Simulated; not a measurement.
# BrCl₂FZr: single points with varied inputs, part 2 of 2

Gaussian basis; the settings change from run to run. Earlier steps stand in the parts before.

### 6 revPBE0/x2c-TZVPPall

Set apart from the defaults: unrestricted orbitals, coordinates scaled by 1.25, D3(BJ) with three-body dispersion.

The input, in.yaml:

```yaml
crystal:
  periodic: [false, false, false]
  atoms:
    - {symbol: F, position_ang: [-0.436748, -0.463735, 2.366609]}
    - {symbol: Zr, position_ang: [-0.009390, -0.072187, 0.094036]}
    - {symbol: Cl, position_ang: [2.453186, -1.412503, -0.651759]}
    - {symbol: Cl, position_ang: [-2.210256, -1.121105, -1.478509]}
    - {symbol: Br, position_ang: [0.265583, 2.977406, -0.382127]}
basis:
  gaussian: {orbitals: x2c-TZVPPall}
magnetization: {spin_polarized: true, initial_magnetization: 0}
hamiltonian: {xc: {name: revPBE0}, dispersion: d3bjatm}
output: {forces: true}
```

The run is started by

```console
$ dft run in.yaml --threads 4 --pin off --events-out ev --progress --plain --max-ram 10444MiB
```

The log of the run:

```text
Functional definition: revPBE0
  name "revPBE0"
  cite "Zhang & Yang, Phys. Rev. Lett. 80, 890 (1998) doi:10.1103/PhysRevLett.80.890"
  cite "Adamo & Barone, J. Chem. Phys. 110, 6158 (1999) doi:10.1063/1.478522"
  cite "Perdew, Burke & Ernzerhof, Phys. Rev. Lett. 77, 3865 (1996) doi:10.1103/PhysRevLett.77.3865"
  parameter a = 0.25
  parameter kappa = 1.245
  parameter beta = 0.06672455060314922
  exchange = (1 - a)*pbe_x(kappa = kappa, mu = beta*pi^2/3) + a*exact_x
  correlation = pbe_c(beta = beta)
1801 factors; their error is unknown
mean field evaluation 1: about -196659.7024 eV, gradient 4.2e1 eV
mean field evaluation 2: about -196093.6493 eV, gradient 3.1e2 eV
mean field evaluation 4: about -196660.0002 eV, gradient 5.6e1 eV
mean field evaluation 8: about -196670.3348 eV, gradient 9.1e-1 eV
mean field evaluation 16: about -196670.9496 eV, gradient 1.1e-3 eV
mean field -196670.94960044 eV, -7227.5240894584 hartree, gradient 3.1e-5 eV, S^2 0.000000; 1 other end points of the search recorded, 0 dependent functions left out
the calculation of the forces begins
reference -196670.94966569 eV, -7227.5240918564 hartree; 59, 59 occupied and 183, 183 virtual orbitals, 1801 factors
Total energy: -196671.20233072 eV, -7227.5333771251 hartree
Relativity: scalar
Atom 0 at    -0.436748    -0.463735     2.366609 Å, force     0.919563     0.859765    -4.883924 eV/Å
Atom 1 at    -0.009390    -0.072187     0.094036 Å, force    -0.314271    -0.676432     1.534286 eV/Å
Atom 2 at     2.453186    -1.412503    -0.651759 Å, force    -3.095865     1.705947     0.912558 eV/Å
Atom 3 at    -2.210256    -1.121105    -1.478509 Å, force     2.777952     1.338916     1.953890 eV/Å
Atom 4 at     0.265583     2.977406    -0.382127 Å, force    -0.287378    -3.228197     0.483189 eV/Å
Dipole moment:     0.027219     0.130109    -0.107674 e Å
```

Wall time 11 s (4 threads of INTEL XEON PLATINUM 8581C at 2.10GHz, shared host); peak memory 1.5 GiB.

Largest force 5.044 eV/Å, dipole 0.82 D, ⟨S²⟩ 0.000.

### 7 wB97/def2-TZVPP

This run has charge +1, multiplicity 2, restricted open-shell orbitals, coordinates scaled by 1.25.

in.yaml, as its differences from that of step 6:

```diff
@@ -9,5 +9,6 @@
 basis:
-  gaussian: {orbitals: x2c-TZVPPall}
-magnetization: {spin_polarized: true, initial_magnetization: 0}
-hamiltonian: {xc: {name: revPBE0}, dispersion: d3bjatm}
+  gaussian: {orbitals: def2-TZVPP}
+total_charge: 1
+magnetization: {spin_polarized: false, initial_magnetization: 1}
+hamiltonian: {xc: {name: wB97}}
 output: {forces: true}
```

The command is unchanged.

The log of the run:

```text
Functional definition: wB97
  name "wB97"
  cite "Chai & Head-Gordon, J. Chem. Phys. 128, 084106 (2008) doi:10.1063/1.2834918"
  cite "Becke, J. Chem. Phys. 107, 8554 (1997) doi:10.1063/1.475007"
  parameter omega = 0.4/bohr
  parameter cx1 = 1.13116
  parameter cx2 = -2.74915
  parameter cx3 = 12.0900
  parameter cx4 = -5.71642
  parameter css1 = -2.55352
  parameter css2 = 11.8926
  parameter css3 = -26.9452
  parameter css4 = 17.0927
  parameter cos1 = 3.99051
  parameter cos2 = -17.0066
  parameter cos3 = 1.07292
  parameter cos4 = 8.88211
  # The coefficients of nought are those of the uniform gas.
  exchange = spin_sum(e_x_unif_sr(omega)*poly(b97_u_x, 1, cx1, cx2, cx3, cx4)) + exact_x_lr(omega)
  correlation = spin_sum(e_c_pw_same_spin*poly(b97_u_same, 1, css1, css2, css3, css4))
      + integral(e_c_pw_opposite_spin*poly(b97_u_opposite, 1, cos1, cos2, cos3, cos4))
1432 factors; their error is unknown
363 factors; integrals over basis functions are off by at most 8.9e-5 eV
mean field evaluation 1: about -99069.8463 eV, gradient 7.9e1 eV
mean field evaluation 2: about -98581.7374 eV, gradient 4.0e2 eV
mean field evaluation 4: about -99080.6988 eV, gradient 4.1e1 eV
mean field evaluation 8: about -99085.6472 eV, gradient 1.6e0 eV
mean field evaluation 16: about -99085.6308 eV, gradient 1.2e-1 eV
mean field evaluation 32: about -99069.8126 eV, gradient 7.9e1 eV
mean field evaluation 64: about -99046.6093 eV, gradient 1.2e2 eV
mean field evaluation 96: about -99047.4917 eV, gradient 7.8e1 eV
mean field -99085.63084434 eV, -3641.3297708767 hartree, gradient 1.3e-9 eV, S^2 0.750000; 2 other end points of the search recorded, 0 dependent functions left out
the calculation of the forces begins
reference -99085.63082700 eV, -3641.3297702393 hartree; 45, 44 occupied and 174, 175 virtual orbitals, 1432 factors
Total energy: -99085.63082700 eV, -3641.3297702393 hartree
Atom 0 at    -0.436748    -0.463735     2.366609 Å, force     1.093931     1.170143    -5.758081 eV/Å
Atom 1 at    -0.009390    -0.072187     0.094036 Å, force    -0.623053    -4.097201     2.070331 eV/Å
Atom 2 at     2.453186    -1.412503    -0.651759 Å, force    -3.825231     2.252268     1.122227 eV/Å
Atom 3 at    -2.210256    -1.121105    -1.478509 Å, force     3.451675     1.797564     2.412303 eV/Å
Atom 4 at     0.265583     2.977406    -0.382127 Å, force    -0.097321    -1.122774     0.153220 eV/Å
Dipole moment:     0.113024     1.282723    -0.185419 e Å
```

Wall time 49 s (4 threads of INTEL XEON PLATINUM 8581C at 2.10GHz, shared host); peak memory 1.1 GiB.

Largest force 5.977 eV/Å.

### 8 r2SCANh/def2-SVP

This run has atoms shaken by 0.03 Å.

The input, in.yaml:

```yaml
crystal:
  periodic: [false, false, false]
  atoms:
    - {symbol: F, position_ang: [-0.361772, -0.403090, 1.868203]}
    - {symbol: Zr, position_ang: [-0.013161, -0.058749, 0.059112]}
    - {symbol: Cl, position_ang: [1.994301, -1.130772, -0.552861]}
    - {symbol: Cl, position_ang: [-1.746480, -0.893843, -1.200171]}
    - {symbol: Br, position_ang: [0.171487, 2.395766, -0.335418]}
basis:
  gaussian: {orbitals: def2-SVP}
hamiltonian: {xc: {name: r2SCANh}}
output: {forces: true}
```

The command is unchanged.

The log of the run:

```text
Functional definition: r2SCANh
  name "r2SCANh"
  cite "Bursch, Neugebauer, Ehlert & Grimme, J. Chem. Phys. 156, 134105 (2022) doi:10.1063/5.0086040"
  cite "Furness, Kaplan, Ning, Perdew & Sun, J. Phys. Chem. Lett. 11, 8208 (2020) doi:10.1021/acs.jpclett.0c02405"
  cite "Furness, Kaplan, Ning, Perdew & Sun, J. Phys. Chem. Lett. 11, 9248 (2020) doi:10.1021/acs.jpclett.0c03077"
  parent r2scan
  parameter a = 0.1
  parameter k0 = 0.174
  parameter k1 = 0.065
  parameter a1 = 4.9479
  exchange = (1 - a)*r2scan_x(k0 = k0, k1 = k1, a1 = a1) + a*exact_x
  correlation = r2scan_c
1075 factors; integrals over basis functions are off by at most 7.8e-4 eV
mean field evaluation 1: about -99074.2826 eV, gradient 3.6e1 eV
mean field evaluation 2: about -99053.8835 eV, gradient 1.2e2 eV
mean field evaluation 4: about -99076.6150 eV, gradient 3.3e0 eV
mean field evaluation 8: about -99076.6628 eV, gradient 4.0e-1 eV
mean field evaluation 16: about -99076.6632 eV, gradient 2.7e-5 eV
mean field -99076.66323573 eV, -3641.0002173386 hartree, gradient 3.2e-5 eV, S^2 0.000000; 0 other end points of the search recorded, 0 dependent functions left out
the calculation of the forces begins
reference -99076.66326298 eV, -3641.0002183401 hartree; 45, 45 occupied and 68, 68 virtual orbitals, 1075 factors
Total energy: -99076.66326298 eV, -3641.0002183401 hartree
Atom 0 at    -0.361772    -0.403090     1.868203 Å, force    -0.050168    -0.015605     0.218599 eV/Å
Atom 1 at    -0.013161    -0.058749     0.059112 Å, force     0.754355     0.165594    -0.106590 eV/Å
Atom 2 at     1.994301    -1.130772    -0.552861 Å, force    -0.307582     0.164177     0.099751 eV/Å
Atom 3 at    -1.746480    -0.893843    -1.200171 Å, force    -0.385846    -0.190728    -0.262085 eV/Å
Atom 4 at     0.171487     2.395766    -0.335418 Å, force    -0.010759    -0.123438     0.050324 eV/Å
Dipole moment:    -0.051939     0.015378     0.014721 e Å
```

Wall time 2.3 s (4 threads of INTEL XEON PLATINUM 8581C at 2.10GHz, shared host); peak memory 0.33 GiB.

Largest force 0.780 eV/Å, dipole 0.27 D.

### 9 B3LYP/def2-TZVPP

Options: relativity set to none.

The input, in.yaml:

```yaml
crystal:
  periodic: [false, false, false]
  atoms:
    - {symbol: F, position_ang: [-0.349398, -0.370988, 1.893287]}
    - {symbol: Zr, position_ang: [-0.007512, -0.057750, 0.075228]}
    - {symbol: Cl, position_ang: [1.962549, -1.130002, -0.521407]}
    - {symbol: Cl, position_ang: [-1.768205, -0.896884, -1.182807]}
    - {symbol: Br, position_ang: [0.212467, 2.381925, -0.305701]}
basis:
  gaussian: {orbitals: def2-TZVPP}
hamiltonian: {xc: {name: B3LYP}, pseudopotentials: {relativity: none}}
```

Same command.

The log of the run:

```text
Functional definition: B3LYP
  name "B3LYP"
  cite "Stephens, Devlin, Chabalowski & Frisch, J. Phys. Chem. 98, 11623 (1994) doi:10.1021/j100096a001"
  cite "Becke, Phys. Rev. A 38, 3098 (1988) doi:10.1103/PhysRevA.38.3098"
  cite "Lee, Yang & Parr, Phys. Rev. B 37, 785 (1988) doi:10.1103/PhysRevB.37.785"
  cite "Vosko, Wilk & Nusair, Can. J. Phys. 58, 1200 (1980) doi:10.1139/p80-159"
  parameter a0 = 0.2
  parameter ax = 0.72
  parameter ac = 0.81
  exchange = (1 - a0 - ax)*slater_x + ax*b88_x + a0*exact_x
  correlation = (1 - ac)*vwn_rpa_c + ac*lyp_c
1541 factors; their error is unknown
mean field evaluation 1: about -99098.3674 eV, gradient 4.5e1 eV
mean field evaluation 2: about -99076.1229 eV, gradient 1.3e2 eV
mean field evaluation 4: about -99101.6462 eV, gradient 4.9e0 eV
mean field evaluation 8: about -99101.6924 eV, gradient 1.9e-1 eV
mean field evaluation 16: about -99102.1135 eV, gradient 2.0e-4 eV
mean field -99102.11349751 eV, -3641.9354972083 hartree, gradient 3.8e-5 eV, S^2 0.000000; 0 other end points of the search recorded, 0 dependent functions left out
reference -99102.11379712 eV, -3641.9355082186 hartree; 45, 45 occupied and 174, 174 virtual orbitals, 1541 factors
Total energy: -99102.11379712 eV, -3641.9355082186 hartree
```

Run time: 2.4 s. Hardware: 4 threads of INTEL XEON PLATINUM 8581C at 2.10GHz, shared host; peak memory 0.64 GiB.

### 10 The runs in one table

```
               level  charge  multiplicity  geometry  functions  energy (eV)   time
  r2SCAN50/def2-SVPD       0             1    shaken        152   -99073.751    4 s
      wB97X/def2-SVP       0             1    shaken        113   -99079.299  3.2 s
LC-wPBE/x2c-TZVPPall      -1             2    shaken        242  -196664.722   15 s
      SVWN5/def2-SVP       0             3    scaled        113   -99615.319   13 s
revPBE0/x2c-TZVPPall       0             1    scaled        242  -196671.202   11 s
     wB97/def2-TZVPP       1             2    scaled        219   -99085.631   49 s
    r2SCANh/def2-SVP       0             1    shaken        113   -99076.663  2.3 s
    B3LYP/def2-TZVPP       0             1   relaxed        219   -99102.114  2.4 s
```

### 11 Results

The summary covers parts 1 to 2.

| quantity | value |
| --- | --- |
| runs | 8 |
| quickest | r2SCANh/def2-SVP, 2.3 s |
| slowest | wB97/def2-TZVPP, 49 s |

**Reading.** The runs differ in state or geometry as well as level, so their energies can't be set against each other. Run time spans a factor of 22, from r2SCANh/def2-SVP to wB97/def2-TZVPP. The jobs differ in tasks and options as well as level.

Hardware used for the timed runs behind this: 4 threads of Intel Xeon Platinum 8581C. The machines were shared, and the program was a development build.
